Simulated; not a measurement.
# Cs3Rb3B: stability and properties of the best candidate, part 4 of 4

A search for Cs3Rb3B left this cell lowest. How does it stand further tests, what are its properties?

DFT PBE, scalar-relativistic, plane waves, PAW. Earlier steps stand in the parts before.

## Step 6: Powder pattern

Computed from the final cell, indexed on its conventional cell:

Cu Kα1 powder pattern (kinematic, no thermal factors).
| 2θ (°) | relative intensity | assignment |
| --- | --- | --- |
| 10.69 | 27 | 0 0 1 |
| 12.03 | 4 | 0 1 0 |
| 12.04 | 4 | 1 -1 0 |
| 12.06 | 4 | 1 0 -1 |
| 13.50 | 2 | 1 0 0 |
| 13.54 | 2 | 0 1 -1 |
| 13.58 | 2 | 1 -1 -1 |
| 19.97 | 31 | 1 1 -1 |
| 19.99 | 32 | 1 -2 0 |
| 20.01 | 33 | 2 -1 -1 |
| 21.48 | 100 | 0 0 2 |
| 22.66 | 72 | 1 1 0 |
| 22.68 | 61 | 2 -1 0 |
| 22.70 | 72 | 1 -2 1 |
| 22.74 | 62 | 1 1 -2 |
| 22.75 | 62 | 1 -2 -1 |
| 22.80 | 70 | 2 -1 -2 |
| 23.38 | 1 | 2 0 -1 |
| 23.38 | 1 | 0 2 -1 |
| 23.45 | 1 | 2 -2 -1 |
| 29.42 | 22 | 2 -1 1 |
| 29.43 | 7 | 1 1 1 |
| 29.47 | 7 | 1 -2 2 |
| 29.54 | 22 | 1 -2 -2 |
| 29.55 | 21 | 1 1 -3 |
| 29.62 | 7 | 2 -1 -3 |
| 30.91 | 2 | 1 2 -1 |
| 30.96 | 2 | 2 -3 0 |
| 31.01 | 2 | 3 -1 -2 |
| 31.54 | 2 | 2 1 -1 |
| 31.58 | 1 | 3 -1 -1 |
| 31.58 | 2 | 1 -3 1 |
| 31.58 | 1 | 1 2 -2 |
| 31.64 | 1 | 2 -3 -1 |
| 31.68 | 2 | 3 -2 -2 |
| 32.47 | 4 | 0 0 3 |
| 33.97 | 1 | 1 2 0 |
| 34.00 | 2 | 3 -2 0 |
| 34.01 | 1 | 2 -3 1 |
| 34.05 | 2 | 1 -3 -1 |
| 34.09 | 2 | 2 1 -3 |
| 34.16 | 1 | 3 -1 -3 |
| 34.95 | 26 | 0 3 -1 |
| 34.99 | 26 | 3 0 -2 |
| 35.03 | 26 | 3 -3 -1 |
| 35.70 | 2 | 3 -1 0 |
| 35.80 | 2 | 1 2 -3 |
| 35.86 | 2 | 2 -3 -2 |
| 36.62 | 2 | 3 0 -1 |
| 36.64 | 2 | 0 3 0 |
| 36.66 | 1 | 0 3 -2 |
| 36.67 | 2 | 3 -3 0 |
| 36.75 | 1 | 3 0 -3 |
| 36.78 | 1 | 3 -3 -2 |
| 38.31 | 10 | 2 -1 2 |
| 38.34 | 22 | 1 1 2 |
| 38.38 | 22 | 1 -2 3 |
| 38.47 | 10 | 1 -2 -3 |
| 38.48 | 11 | 1 1 -4 |
| 38.55 | 21 | 2 -1 -4 |
| 40.57 | 5 | 2 2 -2 |
| 40.62 | 5 | 2 -4 0 |
| 40.67 | 4 | 4 -2 -2 |
| 41.30 | 15 | 3 0 0 |
| 41.36 | 15 | 3 -3 1 |
| 41.37 | 15 | 0 3 1 |
| 41.41 | 15 | 0 3 -3 |
| 41.54 | 15 | 3 0 -4 |
| 41.56 | 15 | 3 -3 -3 |
| 42.03 | 9 | 2 2 -1 |
| 42.10 | 11 | 4 -2 -1 |
| 42.10 | 10 | 2 -4 1 |
| 42.12 | 11 | 2 2 -3 |
| 42.15 | 11 | 2 -4 -1 |
| 42.24 | 10 | 4 -2 -3 |
| 42.47 | 2 | 3 1 -2 |
| 42.49 | 2 | 1 -4 1 |
| 42.60 | 2 | 4 -3 -2 |
| 42.93 | 1 | 1 3 -1 |
| 43.01 | 1 | 3 -4 0 |
| 43.08 | 1 | 4 -1 -3 |
| 43.77 | 14 | 0 0 4 |
| 46.26 | 1 | 4 -3 0 |
| 46.28 | 6 | 2 2 0 |
| 46.30 | 1 | 1 -4 -1 |
| 46.31 | 2 | 4 -2 0 |
| 46.35 | 5 | 2 -4 2 |
| 46.38 | 1 | 3 1 -4 |
| 46.45 | 2 | 2 2 -4 |
| 46.45 | 2 | 2 -4 -2 |
| 46.58 | 5 | 4 -2 -4 |
| 47.35 | 2 | 0 4 -1 |
| 47.43 | 2 | 4 0 -3 |
| 47.44 | 2 | 4 -4 -1 |
| 47.81 | 1 | 4 0 -2 |
| 48.31 | 1 | 3 0 1 |
| 48.37 | 1 | 3 -3 2 |
| 48.42 | 1 | 0 3 2 |
| 48.44 | 7 | 2 -1 3 |
| 48.47 | 1 | 0 3 -4 |
| 48.60 | 7 | 1 -2 -4 |
| 48.63 | 7 | 1 1 -5 |
| 48.63 | 1 | 3 0 -5 |
| 48.64 | 1 | 3 -3 -4 |
| 50.88 | 1 | 0 4 -3 |
| 51.90 | 1 | 3 2 -3 |
| 51.93 | 1 | 2 -5 0 |
| 51.98 | 1 | 5 -3 -2 |
| 52.31 | 2 | 2 3 -3 |
| 52.35 | 2 | 5 -2 -2 |
| 52.40 | 2 | 3 -5 -1 |
| 52.78 | 3 | 2 2 1 |
| 52.79 | 7 | 4 -2 1 |
| 52.87 | 3 | 2 -4 3 |
| 53.00 | 7 | 2 -4 -3 |
| 53.01 | 7 | 2 2 -5 |
| 53.15 | 3 | 4 -2 -5 |
| 53.89 | 2 | 2 3 -1 |
| 53.98 | 2 | 3 -5 1 |
| 54.16 | 2 | 5 -2 -4 |
| 54.18 | 1 | 4 -4 1 |
| 54.18 | 1 | 0 4 1 |
| 54.41 | 1 | 4 0 -5 |
| 54.59 | 1 | 1 4 -2 |
| 54.62 | 1 | 1 -5 1 |
| 54.64 | 1 | 4 1 -3 |
| 54.69 | 2 | 5 -1 -3 |
| 54.72 | 1 | 4 -5 -1 |
| 54.74 | 1 | 5 -4 -2 |
| 55.09 | 1 | 3 2 -1 |
| 55.19 | 1 | 2 -5 2 |
| 55.42 | 1 | 5 -3 -4 |
| 55.54 | 2 | 0 0 5 |
| 55.78 | 4 | 1 4 -1 |
| 55.78 | 4 | 4 1 -2 |
| 55.83 | 3 | 5 -1 -2 |
| 55.83 | 4 | 1 -5 2 |
| 55.83 | 4 | 1 4 -3 |
| 55.84 | 4 | 1 -5 0 |
| 55.87 | 4 | 4 -5 0 |
| 55.88 | 4 | 5 -4 -1 |
| 55.91 | 4 | 4 1 -4 |
| 55.98 | 4 | 4 -5 -2 |
| 55.98 | 4 | 5 -1 -4 |
| 56.02 | 4 | 5 -4 -3 |
| 57.03 | 5 | 3 0 2 |
| 57.09 | 5 | 3 -3 3 |
| 57.16 | 5 | 0 3 3 |
| 57.22 | 5 | 0 3 -5 |
| 57.41 | 5 | 3 -3 -5 |
| 57.41 | 5 | 3 0 -6 |
| 59.29 | 2 | 5 -1 -1 |
| 59.35 | 2 | 5 -4 0 |
| 59.38 | 2 | 1 -5 -1 |
| 59.39 | 2 | 1 4 -4 |
| 59.50 | 2 | 2 -1 4 |
| 59.51 | 2 | 4 1 -5 |
| 59.53 | 6 | 1 1 4 |
| 59.56 | 2 | 4 -5 -3 |
| 59.58 | 6 | 1 -2 5 |
| 59.68 | 2 | 1 -2 -5 |
| 59.71 | 2 | 1 1 -6 |
| 59.78 | 6 | 2 -1 -6 |
| 60.19 | 1 | 5 -2 0 |
| 60.37 | 1 | 2 3 -5 |
| 60.44 | 1 | 3 -5 -3 |
| 61.06 | 3 | 2 2 2 |
| 61.16 | 3 | 2 -4 4 |
| 61.49 | 3 | 4 -2 -6 |
| 62.67 | 3 | 3 3 -3 |
| 62.75 | 3 | 3 -6 0 |
| 62.83 | 3 | 6 -3 -3 |
| 64.83 | 3 | 4 1 0 |
| 64.85 | 1 | 5 -1 0 |
| 64.90 | 3 | 1 4 1 |
| 64.91 | 2 | 5 -4 1 |
| 64.94 | 3 | 4 -5 2 |
| 64.99 | 3 | 1 -5 4 |
| 65.00 | 2 | 1 -5 -2 |
| 65.04 | 2 | 1 4 -5 |
| 65.19 | 2 | 4 1 -6 |
| 65.22 | 2 | 4 -5 -4 |
| 65.27 | 3 | 5 -1 -6 |
| 65.30 | 3 | 5 -4 -5 |
| 66.97 | 2 | 3 3 -1 |
| 67.06 | 2 | 6 -3 -1 |
| 67.09 | 2 | 3 -6 2 |
| 67.13 | 1 | 3 0 3 |
| 67.17 | 2 | 3 3 -5 |
| 67.19 | 1 | 3 -3 4 |
| 67.21 | 2 | 3 -6 -2 |
| 67.29 | 1 | 0 3 4 |
| 67.36 | 1 | 0 3 -6 |
| 67.38 | 2 | 6 -3 -5 |
| 67.56 | 1 | 3 -3 -6 |
| 67.83 | 1 | 1 5 -2 |
| 67.99 | 1 | 5 -6 -1 |
| 67.99 | 3 | 0 0 6 |
| 67.99 | 1 | 6 -1 -4 |
| 68.21 | 1 | 5 1 -3 |
| 68.23 | 1 | 1 -6 2 |
| 68.44 | 1 | 6 -5 -3 |
| 69.65 | 1 | 1 -6 0 |
| 69.71 | 1 | 6 -5 -1 |
| 69.78 | 1 | 5 1 -5 |
| 70.67 | 1 | 6 -1 -2 |
| 70.72 | 1 | 1 5 -4 |
| 70.81 | 3 | 4 -2 3 |
| 70.94 | 1 | 5 -6 -3 |
| 71.14 | 3 | 2 -4 -5 |
| 71.17 | 3 | 2 2 -7 |
| 71.52 | 3 | 2 -1 5 |
| 71.72 | 3 | 1 -2 -6 |
| 71.75 | 3 | 1 1 -7 |
| 72.27 | 1 | 5 -1 1 |
| 72.33 | 1 | 5 -4 2 |
| 72.49 | 1 | 1 -5 -3 |
| 72.54 | 1 | 1 4 -6 |
| 72.72 | 1 | 4 1 -7 |
| 72.73 | 1 | 4 -5 -5 |
| 73.82 | 2 | 0 6 -2 |
| 73.91 | 2 | 6 0 -4 |
| 74.01 | 2 | 6 -6 -2 |
| 75.10 | 1 | 3 4 -3 |
| 75.23 | 1 | 4 -7 0 |
| 75.33 | 1 | 7 -3 -4 |
| 77.85 | 1 | 6 0 -2 |
| 77.90 | 1 | 0 6 0 |
| 77.95 | 1 | 0 6 -4 |
| 77.97 | 1 | 6 -6 0 |
| 78.17 | 1 | 6 0 -6 |
| 78.25 | 1 | 6 -6 -4 |
| 78.56 | 2 | 3 0 4 |
| 78.63 | 2 | 3 -3 5 |
| 78.75 | 2 | 0 3 5 |
| 78.82 | 2 | 0 3 -7 |
| 79.04 | 2 | 3 -3 -7 |
| 79.05 | 2 | 3 0 -8 |
| 79.37 | 1 | 3 3 1 |
| 79.40 | 1 | 6 -3 1 |
| 79.52 | 1 | 3 -6 4 |
| 79.74 | 1 | 3 -6 -4 |
| 79.75 | 1 | 3 3 -7 |
| 80.00 | 1 | 6 -3 -7 |
| 81.41 | 2 | 5 -1 2 |
| 81.43 | 1 | 0 0 7 |
| 81.53 | 2 | 4 -5 4 |
| 81.54 | 2 | 1 4 3 |
| 81.66 | 2 | 1 -5 6 |
| 82.06 | 2 | 5 -1 -8 |
| 82.06 | 2 | 5 -4 -7 |
| 82.09 | 2 | 2 2 4 |
| 82.20 | 2 | 2 -4 6 |
| 82.63 | 2 | 4 -2 -8 |
| 84.79 | 2 | 1 1 6 |
| 84.84 | 2 | 1 -2 7 |
| 85.08 | 2 | 2 -1 -8 |
| 86.39 | 1 | 7 -5 0 |
| 89.06 | 1 | 0 7 -2 |

## Step 7: Outcome

This closing draws on all 4 parts.

| quantity | value |
| --- | --- |
| lowest cell found | space group P1 (No. 1), a = 8.868 Å, b = 8.877 Å, c = 9.700 Å, α = 90.20°, β = 116.86°, γ = 119.89° |
| volume | 80.59 Å³/atom |
| energy over the elements | +0.51 eV/atom |
| gap | none (metal) |
| states at the Fermi level | 16.85 per eV per cell |
| Bader charges | Cs +0.26 to +0.27, Rb +0.20 to +0.21, B -1.42 e |

**Reading.** No phonon check of the final cell was finished. It comes out metallic. Of the projected weight within 0.25 eV of the Fermi level, the largest part is B 2p (49 %) and Cs 6s (26 %). Bader charges reach 1.4 e, so charge transfer in this metal is strong. The energy over the elements is uncorrected, from the elements' standard structures. With a positive formation energy it can't be a ground state. It is the lowest found among small cells, not a proven ground state.

Cost: 8 of the runs behind this (inputs of 7 atoms; 2 unconverged or failed) lasted 71 s to 30 min of wall time each (median 8.2 min), on one thread of Arm Neoverse V1. Among them: PBE single point (2 runs), 71 s to 13 min each; PBE fixed-volume relaxation, 7.5 min; PBE cell relaxation (3 runs), 5.8 to 10 min each. Launch command: `dft run input.yaml --threads 1 --pin off --max-ram 2560MiB --backend cpu --events-out ev --progress --plain --runs-dir out`. Each time covers all that its run computed. The hosts were shared, and the program was a development build.
